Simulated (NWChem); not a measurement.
# CsF (SMILES [F][Cs]) at B3LYP/def2-SVP (core potential)

We compute a geometry optimisation of CsF. 

Program for the calculation: NWChem 7.3.0.

6 further runs of the same task are left out: 6 set aside as unsound or not needed.

**What was measured.**

From Huber and Herzberg, Constants of Diatomic Molecules, for the gas: bond length 2.34535 Å.

The runs below are set against these values where they give the same quantity.

## 1. The molecule

CsF: 2 atoms, total charge 0, spin state singlet. As SMILES, `[F][Cs]`. The bond length is the measured one. The run starts from this shape.

Bond lengths: F1–Cs2 2.345 Å.

## 2. A structure relaxation at B3LYP/def2-SVP (core potential)

a.xyz

```xyz
2

F      0.000000     0.000000     0.000000
Cs     0.000000     0.000000     2.345351
```

a.nw

```
start a
memory 2200 mb

geometry units angstrom
  load a.xyz
end

basis "ao basis" spherical bse
  * library def2-SVP
end

ecp bse
  Cs library def2-SVP
end

dft
  xc b3lyp
  grid fine
  convergence energy 0.0001
  iterations 100
  mulliken
  noprint "final vectors analysis"
end

driver
  tight
  maxiter 40
end

task dft optimize
```

Launch:

```console
$ nwchem a.nw > a.out
```

The program printed:

```text
[...]
 Group name             C4v
[...]
          Wavefunction type:  closed shell.
          No. of atoms     :     2
          No. of electrons :    18
[...]
          Charge           :     0
          Spin multiplicity:     1
[...]
          AO basis - number of functions:    38
[...]
              XC Information
              --------------
                         B3LYP Method XC Potential
                     Hartree-Fock (Exact) Exchange  0.200
                        Slater Exchange Functional  0.800 local
                    Becke 1988 Exchange Functional  0.720 non-local
              Lee-Yang-Parr Correlation Functional  0.810
                  VWN I RPA Correlation Functional  0.190 local
[...]
 d= 0,ls=0.0,diis     1   -119.8552246690 -1.38D+02  8.67D-02  8.71D-01     0.3
[...]
         Total DFT energy =     -119.961914787847
[...]
  wavefunction    = closed shell
[...]
@    0    -119.96191479  0.0D+00  0.01135  0.01135  0.00000  0.00000      3.5
[...]
         Total DFT energy =     -119.962024110880
[...]
@    1    -119.96228689 -3.7D-04  0.00710  0.00710  0.01168  0.02024      4.9
[...]
@    3    -119.96255042 -3.1D-06  0.00006  0.00006  0.00225  0.00391      6.6
[...]
         Total DFT energy =     -119.962550442246
[...]
         Total DFT energy =   -119.962550442246
[...]
@    4    -119.96255044 -2.0D-08  0.00000  0.00000  0.00019  0.00033      7.3
[...]
 d= 0,ls=0.0,diis     2   -119.9625504384  4.07D-09  3.13D-06  5.96D-08     7.5
         Total DFT energy =     -119.962550438438
      One electron energy =     -210.442215805245
           Coulomb energy =       86.440543468921
    Exchange-Corr. energy =      -13.768190738318
 Nuclear repulsion energy =       17.807312636204
[...]
      Total Density - Mulliken Population Analysis
     ---------------------------------------------
    Atom       Charge   Shell Charges
 -----------   ------   -------------------------------------------------------
    1 F    9     9.57   1.99  1.10  0.87  3.32  2.29  0.00
    2 Cs   9     8.43  -0.33  1.65  0.69  0.03 -0.01  5.37  0.63  0.04  0.25  0.10
[...]
         Total DFT energy =   -119.962550438438
[...]
                         DFT ENERGY GRADIENTS
    atom               coordinates                        gradient
                 x          y          z           x          y          z
   1 F       0.000000   0.000000  -3.867122    0.000000   0.000000  -0.000001
   2 Cs      0.000000   0.000000   0.681571    0.000000   0.000000   0.000001
[...]
@    5    -119.96255044  3.8D-09  0.00000  0.00000  0.00000  0.00001      7.9
[...]
      Optimization converged
[...]
@    5    -119.96255044  3.8D-09  0.00000  0.00000  0.00000  0.00001      7.9
[...]
```

It took 8.7 s on 1 thread of Intel Xeon Platinum 8259CL at 2.50GHz (Skylake/Cascade Lake), shared host; peak memory 0.11 GiB.

The path in brief:

```tsv
step	energy from the first frame kept (eV)
0	0.0000
1	-0.0101
2	-0.0172
3	-0.0173
4	-0.0173
5	-0.0173
```

After the run. Bond lengths: F1–Cs2 2.407 Å.

## 3. Summary of results

Level: B3LYP/def2-SVP (core potential).

```
               quantity          value
total energy at the end  -119.96255 Eh
          dipole moment         7.66 D
            bond length        2.407 Å
```

What this shows: At the final geometry: Bond lengths: F1–Cs2 2.407 Å. The optimisation took 6 steps and changed the energy by -0.017 eV. The measured bond length is 2.345 Å (Huber and Herzberg, Constants of Diatomic Molecules); the computed value is 0.062 Å (2.6 %) too high.
